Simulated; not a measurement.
# The cluster In₃P₃+: geometry, orbitals and charge

Aim: characterise the cluster In₃P₃+ as a doublet: its structure, frontier levels and distribution of charge and spin.

Method: UKS PBE0-D4/def2-TZVP; program: unnamed code, Gaussian basis.

Levels to be run: a search for the lowest solution at PBE0-D4/def2-SVP; a single point at PBE0-D4/def2-TZVP.

11 further runs of the same task are left out: 4 that didn't finish, 7 set aside as unsound or not needed. Runs told in other sessions of the task aren't counted.

### 1 The relaxed structure

The geometry is that of the doublet, from an earlier relaxation (PBE-D4/def2-SVP). At that level it is the lowest of the isomers that a small search found.

6 atoms, charge 1, spin multiplicity 2.

Atoms are counted from 1 here; the program's logs count them from 0.

Bond lengths: In1–P6 2.969 Å, In2–P4 2.933 Å, In2–P5 2.845 Å, In3–P4 2.740 Å, In3–P5 2.930 Å, P4–P5 2.345 Å, P4–P6 2.164 Å, P5–P6 2.219 Å. Angles: P4–In2–P5 47.9°, P4–In3–P5 48.7°, In2–P4–In3 130.3°, In2–P4–P5 64.1°, In2–P4–P6 84.0°, In3–P4–P5 69.9°, In3–P4–P6 88.0°, P5–P4–P6 58.8°, In2–P5–In3 126.1°, In2–P5–P4 68.0°, In2–P5–P6 85.2°, In3–P5–P4 61.4°, In3–P5–P6 82.4°, P4–P5–P6 56.5°, In1–P6–P4 120.8°, In1–P6–P5 75.0°, P4–P6–P5 64.7°.

As a file:

```
In   -1.03275   -2.14300   -1.86682
In    2.60188    0.72351    1.50505
In   -2.42489    0.30681    0.47704
P     0.00877    1.56506    0.42338
P     0.30046   -0.74522    0.70381
P     0.54653    0.29283   -1.24246
```

In takes a core potential in the def2 sets. No spin-orbit coupling is included. The ion is computed in the gas phase, without counter-ions or solvent.

Bonds by kind at the end (by distance):

```csv
bond,count,shortest (Å),longest (Å)
In–P,5,2.740,2.969
P–P,3,2.164,2.345
```

### 2 Searching for the lowest solution, PBE0-D4/def2-SVP

start.molden holds the orbitals of an earlier run on this state, given as this run's starting guess.

Contents of in.yaml:

```yaml
crystal:
  periodic: [false, false, false]
  atoms:
    - {symbol: In, position_ang: [-1.032747, -2.142998, -1.866822]}
    - {symbol: In, position_ang: [2.601877, 0.723509, 1.505048]}
    - {symbol: In, position_ang: [-2.424894, 0.306810, 0.477043]}
    - {symbol: P, position_ang: [0.008770, 1.565064, 0.423383]}
    - {symbol: P, position_ang: [0.300457, -0.745223, 0.703811]}
    - {symbol: P, position_ang: [0.546527, 0.292827, -1.242463]}
basis:
  gaussian: {orbitals: def2-SVP, initial_orbitals: start.molden}
total_charge: 1
magnetization: {spin_polarized: true, initial_magnetization: 1}
hamiltonian: {xc: pbe0, dispersion: d4}
output: {orbitals: {seedname: orbitals}}
```

The run is started by

```console
$ dft run in.yaml --threads 4 --pin off --events-out ev --progress --plain --max-ram 4787MiB
```

Standard output:

```text
Functional definition: PBE0
  name "PBE0"
  cite "Adamo & Barone, J. Chem. Phys. 110, 6158 (1999) doi:10.1063/1.478522"
  cite "Perdew, Burke & Ernzerhof, Phys. Rev. Lett. 77, 3865 (1996) doi:10.1103/PhysRevLett.77.3865"
  parent pbe
  parameter a = 0.25
  parameter kappa = 0.804
  parameter beta = 0.06672455060314922
  exchange = (1 - a)*pbe_x(kappa = kappa, mu = beta*pi^2/3) + a*exact_x
  correlation = pbe_c(beta = beta)
1491 factors; integrals over basis functions are off by at most 8.3e-4 eV
mean field evaluation 1: about -43317.6181 eV, gradient 6.1e1 eV
mean field evaluation 2: about -43332.4873 eV, gradient 2.5e1 eV
mean field evaluation 4: about -43359.4469 eV, gradient 1.1e1 eV
mean field evaluation 8: about -43366.1775 eV, gradient 8.6e-2 eV
mean field evaluation 16: about -43365.2763 eV, gradient 1.0e1 eV
mean field evaluation 32: about -43366.1776 eV, gradient 4.4e-4 eV
mean field -43366.17762902 eV, -1593.6776332156 hartree, gradient 2.3e-5 eV, S^2 0.761451; 3 other end points of the search recorded, 0 dependent functions left out
reference -43366.17766567 eV, -1593.6776345626 hartree; 54, 53 occupied and 78, 79 virtual orbitals, 1491 factors
Total energy: -43366.63446660 eV, -1593.6944216869 hartree
```

Wall time 14 s (4 threads of Arm Neoverse V1, shared host); peak memory 0.61 GiB.

HOMO -9.26 eV, LUMO -7.41 eV (over both spins); ⟨S²⟩ 0.761 (pure: 0.75).

### 3 Single point, PBE0-D4/def2-TZVP

in.yaml, as its differences from that of step 2:

```diff
@@ -10,3 +10,3 @@
 basis:
-  gaussian: {orbitals: def2-SVP, initial_orbitals: start.molden}
+  gaussian: {orbitals: def2-TZVP, initial_orbitals: start.molden}
 total_charge: 1
@@ -14,2 +14,3 @@
 hamiltonian: {xc: pbe0, dispersion: d4}
+scf: {omitted_lower_state_checks: [starts]}
 output: {orbitals: {seedname: orbitals}}
```

Launched as before.

Standard output:

```text
Functional definition: PBE0
  name "PBE0"
  cite "Adamo & Barone, J. Chem. Phys. 110, 6158 (1999) doi:10.1063/1.478522"
  cite "Perdew, Burke & Ernzerhof, Phys. Rev. Lett. 77, 3865 (1996) doi:10.1103/PhysRevLett.77.3865"
  parent pbe
  parameter a = 0.25
  parameter kappa = 0.804
  parameter beta = 0.06672455060314922
  exchange = (1 - a)*pbe_x(kappa = kappa, mu = beta*pi^2/3) + a*exact_x
  correlation = pbe_c(beta = beta)
these checks for a lower state are left out or cut short: starts
2289 factors; their error is unknown
mean field evaluation 1: about -43373.9284 eV, gradient 9.1e1 eV
mean field evaluation 2: about -43375.9468 eV, gradient 2.8e0 eV
mean field evaluation 4: about -43376.1905 eV, gradient 2.3e-1 eV
mean field evaluation 8: about -43376.1907 eV, gradient 1.9e-5 eV
mean field -43376.19066390 eV, -1594.0456054602 hartree, gradient 1.9e-5 eV, S^2 0.763347; 0 other end points of the search recorded, 0 dependent functions left out
reference -43376.19070297 eV, -1594.0456068959 hartree; 54, 53 occupied and 207, 208 virtual orbitals, 2289 factors
Total energy: -43376.64750389 eV, -1594.0623940202 hartree
Checks for a lower state left out: starts
```

Wall time 31 s (4 threads of Arm Neoverse V1, shared host); peak memory 1.5 GiB.

Report: HOMO -9.20 eV, LUMO -7.33 eV (over both spins); ⟨S²⟩ 0.763 (pure: 0.75).

Mulliken charges, from this run's orbitals:

```csv
atom,value (e)
In1,0.53
In2,0.52
In3,0.43
P4,-0.16
P5,-0.26
P6,-0.06
```

Mulliken spin populations:

```csv
atom,value (e)
In1,0.11
In2,0.09
In3,0.10
P4,0.11
P5,0.10
P6,0.48
```

Largest Mayer bond orders: P4–P6 1.18; P5–P6 1.10; P4–P5 0.97; In3–P4 0.51; In2–P5 0.40; In1–P6 0.37; In3–P5 0.37; In2–P4 0.35; In1–P5 0.26; In3–P6 0.20.

### 4 What came out

```
                                         quantity                           value
                                      point group                              C1
                                   commonest bond  In–P, 5 of mean length 2.884 Å
HOMO, LUMO at PBE0-D4/def2-TZVP (over both spins)                 -9.20, -7.33 eV
                                             ⟨S²⟩                           0.763
```

**Reading.** No usable vibrations, so a minimum isn't proven. Whether this spin is the lowest isn't tested here.
